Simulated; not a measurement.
# GaH₂ (doublet): one geometry, many settings at scale of all distances = 1.000

Aim: run GaH₂ (doublet) at one geometry under a spread of methods and options, and see what each costs and gives.

Computed with an electronic-structure code, Gaussian basis. Level: the settings change from run to run.

18 further runs of the same task are left out: 1 for a known fault of the program, 14 that didn't finish, 3 set aside as unsound or not needed.

### Step 1. The geometry

The geometry derives from a PBE0/def2-TZVP stationary point (not a proven minimum). All distances are scaled together. No spin-orbit coupling is included. The filled d shell of Ga may be among the frozen orbitals whatever the setting's name suggests; the logs give the count.

3 atoms, charge 0, spin multiplicity 2.

Atoms are counted from 1 here; the program's logs count them from 0.

Bond lengths: Ga1–H2 1.593 Å, Ga1–H3 1.593 Å. Angles: H2–Ga1–H3 120.5°.

Geometry (Å):

```xyz
3
charge 0, multiplicity 2
Ga    0.0000   -0.0222    0.0000
H     0.0000    0.7688   -1.3831
H     0.0000    0.7688    1.3831
```

### Step 2. CASSCF(3,3)/def2-mTZVP

in.yaml reads:

```yaml
crystal:
  periodic: [false, false, false]
  atoms:
    - {symbol: Ga, position_ang: [0.000000, -0.022229, 0.000000]}
    - {symbol: H, position_ang: [0.000000, 0.768845, -1.383112]}
    - {symbol: H, position_ang: [0.000000, 0.768845, 1.383112]}
basis:
  gaussian: {orbitals: def2-mTZVP}
magnetization: {spin_polarized: false, initial_magnetization: 1}
correlation: {active_space: {window: {electrons: 3, orbitals: 3}}}
```

Started as:

```sh
$ dft run in.yaml --threads 1 --pin off --events-out ev --progress --plain --max-ram 2393MiB
```

The program printed:

```text
Functional definition: HF
  name "HF"
  cite "Fock, Z. Phys. 61, 126 (1930) doi:10.1007/BF01340294"
  parent pbe
  exchange = exact_x
  correlation = 0
403 factors; integrals over basis functions are off by at most 5.3e-4 eV
mean field evaluation 1: about -52363.7844 eV, gradient 7.9e0 eV
mean field evaluation 2: about -52363.7851 eV, gradient 7.9e0 eV
mean field evaluation 4: about -52364.3429 eV, gradient 2.0e0 eV
mean field evaluation 8: about -52364.3613 eV, gradient 6.1e-4 eV
mean field -52364.36125071 eV, -1924.3547821248 hartree, gradient 1.8e-6 eV, S^2 0.750000; 0 other end points of the search recorded, 0 dependent functions left out
reference -52364.36125071 eV, -1924.3547821248 hartree; 17, 16 occupied and 25, 26 virtual orbitals, 403 factors
state -52364.76524037 eV, -1924.3696284708 hartree
Total energy: -52364.76524037 eV, -1924.3696284708 hartree
```

It took 1.1 s on 1 thread of Arm Neoverse V2, shared host.

From the report: 9 determinants; active occupations 1.98, 1.00, 0.02.

### Step 3. CCSD(T) on UHF/aug-cc-pVDZ

in.yaml reads:

```yaml
crystal:
  periodic: [false, false, false]
  atoms:
    - {symbol: Ga, position_ang: [0.000000, -0.022229, 0.000000]}
    - {symbol: H, position_ang: [0.000000, 0.768845, -1.383112]}
    - {symbol: H, position_ang: [0.000000, 0.768845, 1.383112]}
basis:
  gaussian: {orbitals: aug-cc-pVDZ, point_charges: [{charge: 0.50, position_ang: [3.328, -0.255, -0.148]}]}
magnetization: {spin_polarized: true, initial_magnetization: 1}
correlation: {method: ccsd_t, electrons: outside_noble_gas}
```

Same command.

The program printed (excerpt; [...] marks lines left out):

```text
Functional definition: HF
  name "HF"
  cite "Fock, Z. Phys. 61, 126 (1930) doi:10.1007/BF01340294"
  parent pbe
[...]
576 factors; integrals over basis functions are off by at most 4.9e-4 eV
[...]
mean field -52363.49557144 eV, -1924.3229689985 hartree, gradient 2.6e-6 eV, S^2 0.756073; 3 other end points of the search recorded, 0 dependent functions left out
determinant -52363.49557144 eV, -1924.3229689985 hartree, with singles and doubles -52365.62794694 eV, -1924.4013323524 hartree
determinant -52362.02225580 eV, -1924.2688256471 hartree, with singles and doubles -52364.34086970 eV, -1924.3540331365 hartree
14 core orbitals not correlated: weight in the atoms' cores, before any rotation towards them, 0.999 or more for the frozen orbitals, at most 0.001 for the correlated occupied ones
reference -52363.49557144 eV, -1924.3229689985 hartree; 3, 2 occupied and 37, 38 virtual orbitals, 576 factors
second order -1.58398930 eV of doubles, -0.00000000 eV of singles
cycle   1  -2.11310835 eV  change   -8.8e-2 eV  update   1.6e-2
[...]
cycle  11  -2.12247406 eV  change   -1.2e-6 eV  update   4.3e-6
perturbative correction -0.03504816 eV, -0.0012879962 hartree
Total energy: -52365.65309366 eV, -1924.4022564777 hartree
```

Run time: 1.5 s. Hardware: 1 thread of Arm Neoverse V2, shared host.

From the report: ⟨S²⟩ of the determinant 0.756 (pure doublet: 0.75); correlation -2.1575 eV; T1 0.014; largest double amplitude 0.03.

### Step 4. BCCD(T) on UHF/cc-pVTZ-DK

in.yaml reads:

```yaml
crystal:
  periodic: [false, false, false]
  atoms:
    - {symbol: Ga, position_ang: [0.000000, -0.022229, 0.000000]}
    - {symbol: H, position_ang: [0.000000, 0.768845, -1.383112]}
    - {symbol: H, position_ang: [0.000000, 0.768845, 1.383112]}
basis:
  gaussian: {orbitals: cc-pVTZ-DK}
magnetization: {spin_polarized: true, initial_magnetization: 1}
correlation: {method: bccd_t, electrons: outside_noble_gas}
```

The command is unchanged.

The program printed (excerpt; [...] marks lines left out):

```text
Functional definition: HF
  name "HF"
  cite "Fock, Z. Phys. 61, 126 (1930) doi:10.1007/BF01340294"
  parent pbe
[...]
436 factors; integrals over basis functions are off by at most 5.4e-4 eV
[...]
mean field -52880.37551112 eV, -1943.3179564277 hartree, gradient 2.2e-6 eV, S^2 0.756414; 1 other end points of the search recorded, 0 dependent functions left out
determinant -52880.37551112 eV, -1943.3179564277 hartree, with singles and doubles -52882.76952066 eV, -1943.4059346555 hartree
determinant -52878.42842762 eV, -1943.2464024290 hartree, with singles and doubles -52881.02302952 eV, -1943.3417522899 hartree
14 core orbitals not correlated: weight in the atoms' cores, before any rotation towards them, 0.998 or more for the frozen orbitals, at most 0.001 for the correlated occupied ones
reference -52880.37551112 eV, -1943.3179564277 hartree; 3, 2 occupied and 54, 55 virtual orbitals, 436 factors
second order -1.82665972 eV of doubles, -0.00000000 eV of singles
cycle   1  -2.31280500 eV  change   -1.7e-1 eV  update   1.7e-2
[...]
cycle   9  -2.32005081 eV  change    8.0e-7 eV  update   2.8e-6
perturbative correction -0.04356089 eV, -0.0016008332 hartree
Total energy: -52882.73912282 eV, -1943.4048175556 hartree
Relativity: scalar
```

Wall time 2 s (1 thread of Arm Neoverse V2, shared host).

From the report: ⟨S²⟩ of the determinant 0.756 (pure doublet: 0.75); correlation -2.3636 eV; largest double amplitude 0.04.

### Step 5. BCCD(T) on ROHF/aug-cc-pVDZ

in.yaml reads:

```yaml
crystal:
  periodic: [false, false, false]
  atoms:
    - {symbol: Ga, position_ang: [0.000000, -0.022229, 0.000000]}
    - {symbol: H, position_ang: [0.000000, 0.768845, -1.383112]}
    - {symbol: H, position_ang: [0.000000, 0.768845, 1.383112]}
basis:
  gaussian: {orbitals: aug-cc-pVDZ}
magnetization: {spin_polarized: false, initial_magnetization: 1}
correlation: {method: bccd_t, electrons: valence, diis_vectors: 2}
scf: {lower_state_search: off}
```

The command is unchanged.

The program printed (excerpt; [...] marks lines left out):

```text
Functional definition: HF
  name "HF"
  cite "Fock, Z. Phys. 61, 126 (1930) doi:10.1007/BF01340294"
  parent pbe
[...]
576 factors; integrals over basis functions are off by at most 4.2e-4 eV
[...]
mean field -52363.57395995 eV, -1924.3258497230 hartree, gradient 1.7e-6 eV, S^2 0.750000; 0 other end points of the search recorded, 0 dependent functions left out
9 core orbitals not correlated: weight in the atoms' cores, before any rotation towards them, 1.000 or more for the frozen orbitals, at most 0.000 for the correlated occupied ones
reference -52363.57395995 eV, -1924.3258497230 hartree; 8, 7 occupied and 37, 38 virtual orbitals, 576 factors
second order -2.16613605 eV of doubles, -0.02309849 eV of singles
cycle   1  -2.55507897 eV  change   -3.7e-1 eV  update   5.7e-2
[...]
cycle  12  -2.74158902 eV  change   -7.8e-6 eV  update   1.1e-5
perturbative correction -0.08560276 eV, -0.0031458434 hartree
Total energy: -52366.40115173 eV, -1924.4297471044 hartree
Checks for a lower state left out: stability, starts, cluster_reference, orbital_swaps, neighbouring_geometries, increment
```

It took 2 s on 1 thread of Arm Neoverse V2, shared host.

From the report: correlation -2.8272 eV; largest double amplitude 0.03.

### Step 6. BCCD on ROHF/6-31G

Changes to in.yaml since step 5:

```diff
@@ -7,5 +7,5 @@
 basis:
-  gaussian: {orbitals: aug-cc-pVDZ}
+  gaussian: {orbitals: 6-31G}
 magnetization: {spin_polarized: false, initial_magnetization: 1}
-correlation: {method: bccd_t, electrons: valence, diis_vectors: 2}
-scf: {lower_state_search: off}
+correlation: {method: bccd, electrons: valence}
+accuracy: high
```

The command is unchanged.

The program printed (excerpt; [...] marks lines left out):

```text
Functional definition: HF
  name "HF"
  cite "Fock, Z. Phys. 61, 126 (1930) doi:10.1007/BF01340294"
  parent pbe
[...]
517 factors; integrals over basis functions are off by at most 3.5e-9 eV
[...]
mean field -52355.28399859 eV, -1924.0211992621 hartree, gradient 2.9e-8 eV, S^2 0.750000; 1 other end points of the search recorded, 0 dependent functions left out
determinant -52355.28399859 eV, -1924.0211992621 hartree, with singles and doubles -52360.71317187 eV, -1924.2207177000 hartree
determinant -52353.37386803 eV, -1923.9510032586 hartree, with singles and doubles -52359.09599033 eV, -1924.1612873746 hartree
9 core orbitals not correlated: weight in the atoms' cores, before any rotation towards them, 1.000 or more for the frozen orbitals, at most 0.000 for the correlated occupied ones
reference -52355.28399859 eV, -1924.0211992621 hartree; 8, 7 occupied and 16, 17 virtual orbitals, 517 factors
second order -5.47090912 eV of doubles, -0.00937708 eV of singles
cycle   1  -5.42269810 eV  change    6.5e-3 eV  update   3.8e-3
[...]
cycle  17  -5.41986183 eV  change  -3.0e-10 eV  update   1.7e-9
Total energy: -52360.70386042 eV, -1924.2203755105 hartree
```

Run time: 1.2 s. Hardware: 1 thread of Arm Neoverse V2, shared host.

From the report: correlation -5.4199 eV; largest double amplitude 0.04.

### Step 7. BCCD(T) on ROHF/pcseg-2

Changes to in.yaml since step 6:

```diff
@@ -7,5 +7,5 @@
 basis:
-  gaussian: {orbitals: 6-31G}
+  gaussian: {orbitals: pcseg-2}
 magnetization: {spin_polarized: false, initial_magnetization: 1}
-correlation: {method: bccd, electrons: valence}
-accuracy: high
+correlation: {method: bccd_t, electrons: outside_noble_gas}
+scf: {lower_state_search: off}
```

Same command.

The program printed (excerpt; [...] marks lines left out):

```text
Functional definition: HF
  name "HF"
  cite "Fock, Z. Phys. 61, 126 (1930) doi:10.1007/BF01340294"
  parent pbe
[...]
441 factors; integrals over basis functions are off by at most 8.7e-4 eV
[...]
mean field -52364.72146144 eV, -1924.3680196250 hartree, gradient 1.4e-6 eV, S^2 0.750000; 0 other end points of the search recorded, 0 dependent functions left out
14 core orbitals not correlated: weight in the atoms' cores, before any rotation towards them, 0.999 or more for the frozen orbitals, at most 0.001 for the correlated occupied ones
reference -52364.72146144 eV, -1924.3680196250 hartree; 3, 2 occupied and 54, 55 virtual orbitals, 441 factors
second order -1.81913458 eV of doubles, -0.01893219 eV of singles
cycle   1  -2.17921578 eV  change   -3.4e-1 eV  update   4.9e-2
[...]
cycle  10  -2.33017818 eV  change   -3.7e-6 eV  update   3.5e-6
perturbative correction -0.04243859 eV, -0.0015595893 hartree
Total energy: -52367.09407821 eV, -1924.4552116830 hartree
Checks for a lower state left out: stability, starts, cluster_reference, orbital_swaps, neighbouring_geometries, increment
```

Run time: 1.4 s. Hardware: 1 thread of Arm Neoverse V2, shared host.

From the report: correlation -2.3726 eV; largest double amplitude 0.03.

### Step 8. BCCD/def2-mTZVP

in.yaml reads:

```yaml
crystal:
  periodic: [false, false, false]
  atoms:
    - {symbol: Ga, position_ang: [0.000000, -0.022229, 0.000000]}
    - {symbol: H, position_ang: [0.000000, 0.768845, -1.383112]}
    - {symbol: H, position_ang: [0.000000, 0.768845, 1.383112]}
basis:
  gaussian: {orbitals: def2-mTZVP}
magnetization: {spin_polarized: true, initial_magnetization: 1}
hamiltonian: {xc: {name: B3LYP}}
correlation: {method: bccd, electrons: outside_noble_gas, diis_vectors: 12}
```

The command is unchanged.

The program printed (excerpt; [...] marks lines left out):

```text
Functional definition: B3LYP
  name "B3LYP"
  cite "Stephens, Devlin, Chabalowski & Frisch, J. Phys. Chem. 98, 11623 (1994) doi:10.1021/j100096a001"
  cite "Becke, Phys. Rev. A 38, 3098 (1988) doi:10.1103/PhysRevA.38.3098"
  cite "Lee, Yang & Parr, Phys. Rev. B 37, 785 (1988) doi:10.1103/PhysRevB.37.785"
  cite "Vosko, Wilk & Nusair, Can. J. Phys. 58, 1200 (1980) doi:10.1139/p80-159"
[...]
403 factors; integrals over basis functions are off by at most 5.3e-4 eV
[...]
mean field -52410.23300485 eV, -1926.0405379964 hartree, gradient 6.5e-6 eV, S^2 0.751785; 0 other end points of the search recorded, 0 dependent functions left out
14 core orbitals not correlated: weight in the atoms' cores, before any rotation towards them, 0.998 or more for the frozen orbitals, at most 0.001 for the correlated occupied ones
reference -52363.85594114 eV, -1924.3362123406 hartree; 3, 2 occupied and 25, 26 virtual orbitals, 403 factors
second order -1.33215184 eV of doubles, -0.18047487 eV of singles
cycle   1  -1.78907157 eV  change   -2.8e-1 eV  update   4.6e-2
[...]
cycle  10  -1.91878546 eV  change    1.3e-7 eV  update   2.2e-6
Total energy: -52365.77472660 eV, -1924.4067264056 hartree
```

Wall time 1.1 s (1 thread of Arm Neoverse V2, shared host).

From the report: ⟨S²⟩ of the determinant 0.752 (pure doublet: 0.75); correlation -1.9188 eV; largest double amplitude 0.05.

### Step 9. CCSD on UHF/def2-mTZVP

in.yaml reads:

```yaml
crystal:
  periodic: [false, false, false]
  atoms:
    - {symbol: Ga, position_ang: [0.000000, -0.022229, 0.000000]}
    - {symbol: H, position_ang: [0.000000, 0.768845, -1.383112]}
    - {symbol: H, position_ang: [0.000000, 0.768845, 1.383112]}
basis:
  gaussian: {orbitals: def2-mTZVP, point_charges: [{charge: -0.50, position_ang: [4.734, -0.561, 0.157]}]}
magnetization: {spin_polarized: true, initial_magnetization: 1}
correlation: {method: ccsd, electrons: all}
```

Same command.

The program printed (excerpt; [...] marks lines left out):

```text
Functional definition: HF
  name "HF"
  cite "Fock, Z. Phys. 61, 126 (1930) doi:10.1007/BF01340294"
  parent pbe
[...]
403 factors; integrals over basis functions are off by at most 5.3e-4 eV
[...]
mean field -52364.49303039 eV, -1924.3596249387 hartree, gradient 6.5e-7 eV, S^2 0.754374; 1 other end points of the search recorded, 0 dependent functions left out
determinant -52364.49303039 eV, -1924.3596249387 hartree, with singles and doubles -52372.61009416 eV, -1924.6579215302 hartree
determinant -52362.43565093 eV, -1924.2840176382 hartree, with singles and doubles -52370.82589666 eV, -1924.5923534815 hartree
reference -52364.49303039 eV, -1924.3596249387 hartree; 17, 16 occupied and 25, 26 virtual orbitals, 403 factors
second order -8.44434976 eV of doubles, -0.00000000 eV of singles
cycle   1  -8.11771553 eV  change   -6.5e-4 eV  update   6.8e-4
[...]
cycle   6  -8.11787147 eV  change    7.1e-6 eV  update   9.7e-6
Total energy: -52372.61090186 eV, -1924.6579512126 hartree
```

It took 3.5 s on 1 thread of Arm Neoverse V2, shared host.

From the report: ⟨S²⟩ of the determinant 0.754 (pure doublet: 0.75); correlation -8.1179 eV; T1 0.011; largest double amplitude 0.05.

### Step 10. CASSCF(1,5)/aug-cc-pVDZ

in.yaml reads:

```yaml
crystal:
  periodic: [false, false, false]
  atoms:
    - {symbol: Ga, position_ang: [0.000000, -0.022229, 0.000000]}
    - {symbol: H, position_ang: [0.000000, 0.768845, -1.383112]}
    - {symbol: H, position_ang: [0.000000, 0.768845, 1.383112]}
basis:
  gaussian: {orbitals: aug-cc-pVDZ}
magnetization: {spin_polarized: false, initial_magnetization: 1}
correlation: {active_space: {window: {electrons: 1, orbitals: 5}, states: [{multiplicity: 2, weights: [0.5, 1, 0.5, 1]}], root: 0}}
```

Launched as before.

The program printed:

```text
Functional definition: HF
  name "HF"
  cite "Fock, Z. Phys. 61, 126 (1930) doi:10.1007/BF01340294"
  parent pbe
  exchange = exact_x
  correlation = 0
952 factors; integrals over basis functions are off by at most 2.7e-7 eV
mean field evaluation 1: about -52362.9445 eV, gradient 6.9e0 eV
mean field evaluation 2: about -52362.9451 eV, gradient 6.9e0 eV
mean field evaluation 4: about -52363.5690 eV, gradient 6.8e-1 eV
mean field evaluation 8: about -52363.5740 eV, gradient 2.4e-4 eV
mean field -52363.57403539 eV, -1924.3258524952 hartree, gradient 1.7e-6 eV, S^2 0.750000; 0 other end points of the search recorded, 0 dependent functions left out
reference -52363.57403539 eV, -1924.3258524952 hartree; 17, 16 occupied and 37, 38 virtual orbitals, 952 factors
state -52363.43338337 eV, -1924.3206836287 hartree
state -52361.53009030 eV, -1924.2507388985 hartree
state -52358.65339094 eV, -1924.1450221470 hartree
state -52358.12762810 eV, -1924.1257007191 hartree
Total energy: -52363.43338337 eV, -1924.3206836287 hartree
```

Wall time 2.8 s (1 thread of Arm Neoverse V2, shared host).

From the report: 5 determinants; active occupations (of the averaged states) 0.33, 0.33, 0.17, 0.17, 0.00.

### Step 11. All runs side by side

| level | correlated | functions | energy (eV) | time |
| --- | --- | --- | --- | --- |
| CASSCF(3,3)/def2-mTZVP |  | 42 | -52364.7652 | 1.1 s |
| CCSD(T) on UHF/aug-cc-pVDZ (beside a point charge) | outside noble gas | 54 | -52365.6531 | 1.5 s |
| BCCD(T) on UHF/cc-pVTZ-DK | outside noble gas | 71 | -52882.7391 | 2 s |
| BCCD(T) on ROHF/aug-cc-pVDZ | valence | 54 | -52366.4012 | 2 s |
| BCCD on ROHF/6-31G | valence | 33 | -52360.7039 | 1.2 s |
| BCCD(T) on ROHF/pcseg-2 | outside noble gas | 71 | -52367.0941 | 1.4 s |
| BCCD/def2-mTZVP (on B3LYP orbitals) | outside noble gas | 42 | -52365.7747 | 1.1 s |
| CCSD on UHF/def2-mTZVP (beside a point charge) | all | 42 | -52372.6109 | 3.5 s |
| CASSCF(1,5)/aug-cc-pVDZ (lowest root of an average) |  | 54 | -52363.4334 | 2.8 s |

### Step 12. Results

```
quantity                                                  value
    runs                                                      9
quickest             BCCD/def2-mTZVP (on B3LYP orbitals), 1.1 s
 slowest  CCSD on UHF/def2-mTZVP (beside a point charge), 3.5 s
```

Total energies in different bases, with other cores or another treatment of relativity can't be set against each other. CCSD on UHF/def2-mTZVP (beside a point charge) took 3 times as long as BCCD/def2-mTZVP (on B3LYP orbitals); the jobs differ in more than the method.
